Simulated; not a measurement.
# NaMg3O4 (Pm-3m): scan of one input key

Wanted for NaMg3O4 (Pm-3m): a scan of one input key.

Computed with an electronic-structure code through its Python package. Level of theory: DFT PBE, plane waves, PAW.

**1. The system**

It takes space group Pm-3m (No. 221, cubic). The conventional cell has a = 4.354 Å, b = 4.354 Å, c = 4.354 Å, α = 90.00°, β = 90.00°, γ = 90.00°. Na (site symmetry m-3m) has 6 O at 2.18 Å in its first shell of neighbours. Mg (site symmetry 4/mmm) is surrounded by 6 O at 2.18 Å. Around O (site symmetry 4/mmm) lie 2 Na at 2.18 Å and 4 Mg at 2.18 Å. O (site symmetry m-3m) has 6 Mg at 2.18 Å in its first shell of neighbours.

Input file namg3o4.cif:

```cif
data_NaMg3O4
_cell_length_a 4.353754
_cell_length_b 4.353754
_cell_length_c 4.353754
_cell_angle_alpha 90.00000
_cell_angle_beta 90.00000
_cell_angle_gamma 90.00000
_symmetry_space_group_name_H-M 'P 1'
_symmetry_Int_Tables_number 1
loop_
_symmetry_equiv_pos_as_xyz
'x, y, z'
loop_
_atom_site_label
_atom_site_type_symbol
_atom_site_fract_x
_atom_site_fract_y
_atom_site_fract_z
Na1 Na    0.000000    0.000000    0.000000
Mg2 Mg    0.000000    0.500000    0.500000
Mg3 Mg    0.500000    0.000000    0.500000
Mg4 Mg    0.500000    0.500000    0.000000
O5 O    0.500000    0.000000    0.000000
O6 O    0.500000    0.500000    0.500000
O7 O    0.000000    0.000000    0.500000
O8 O    0.000000    0.500000    0.000000
```

**2. Script**

namg3o4.py

```python
import warnings

import dft as az
from ase.io import read


def main() -> None:
    warnings.simplefilter("ignore", az.DeckWarning)

    atoms = read("namg3o4.cif")
    system = az.Crystal.from_ase(atoms)

    calculation = (
        system.calculation()
        .functional("pbe")
        .kpoints(mesh=(5, 5, 5))
        .occupations(az.OccupationsMethod.FERMI_DIRAC, width=100 * az.meV)
        .band_table()
    )
    typed = calculation.input()
    rows = []
    for value in [2, 5, 10]:
        edited = typed.set(az.key.scf.mixing.ndim, value)
        r = az.Session.from_dict(edited).plan().execute().report
        rows.append((value, r["free_energy_ev"], r["n_iterations"], len(r["eigenvalues_ev"][0]) if "eigenvalues_ev" in r else 0))
    print("       history            F eV      iterations    bands listed")
    for row in rows:
        print(f"{str(row[0]):>14s}  {row[1]:14.5f}  {row[2]:14d}  {row[3]:14d}")
    print(edited.to_yaml())


if __name__ == "__main__":
    main()
```

**3. Running it**

Run with:

```console
> python namg3o4.py
```

What it wrote:

```text
       history            F eV      iterations    bands listed
             2     -9534.44072               7              40
             5     -9534.44072               7              40
            10     -9534.44072               7              40
crystal:
  lattice:
    - [4.353754, 0.0, 0.0]
    - [0.0, 4.353754, 0.0]
    - [0.0, 0.0, 4.353754]
  atoms:
    - { symbol: Na, position: [0.0, 0.0, 0.0] }
    - { symbol: Mg, position: [0.0, 0.5, 0.5] }
    - { symbol: Mg, position: [0.5, 0.0, 0.5] }
    - { symbol: Mg, position: [0.5, 0.5, 0.0] }
    - { symbol: O, position: [0.5, 0.0, 0.0] }
    - { symbol: O, position: [0.5, 0.5, 0.5] }
    - { symbol: O, position: [0.0, 0.0, 0.5] }
    - { symbol: O, position: [0.0, 0.5, 0.0] }
kpoints:
  mp_grid:
    grid: [5, 5, 5]
hamiltonian:
  xc: pbe
scf:
  occupations:
    method: fermi_dirac
    width: 0.1
  mixing:
    ndim: 10
output:
  eigenvalues: true
```

It took 7.4 s on 1 thread of Intel Xeon Platinum 8175M at 2.50GHz (Skylake/Cascade Lake), shared host; peak memory 0.46 GiB.

**4. The engine's runs**

From the records of these 3 runs:

| run | scf.mixing.ndim | energy from run 3 (meV/atom) | SCF cycles | CPU time (s) |
| --- | --- | --- | --- | --- |
| 1 | 2 | 0.00 | 7 | 1.6 |
| 2 | 5 | 0.00 | 7 | 1.5 |
| 3 | 10 | 0.00 | 7 | 1.8 |

Energies are free energies F = E - TS of the smeared occupations. 

**5. Results**

| quantity | value |
| --- | --- |
| runs compared | 3 |
| last run but one, from the last | +0.00 meV/atom |
| within 5 meV/atom of the last run from | 2 |

What this shows: This key steers the way to self-consistency, not the converged energy. The cell holds an odd number of electrons and is run without spin, so a magnetic state may lie lower. For a metal this k-point mesh is coarse: on a finer one energies can move by several to tens of meV an atom and pressures by half a GPa or more, differences at one mesh by less. The structure comes from a database of computed cells and needn't be a stable or known phase.
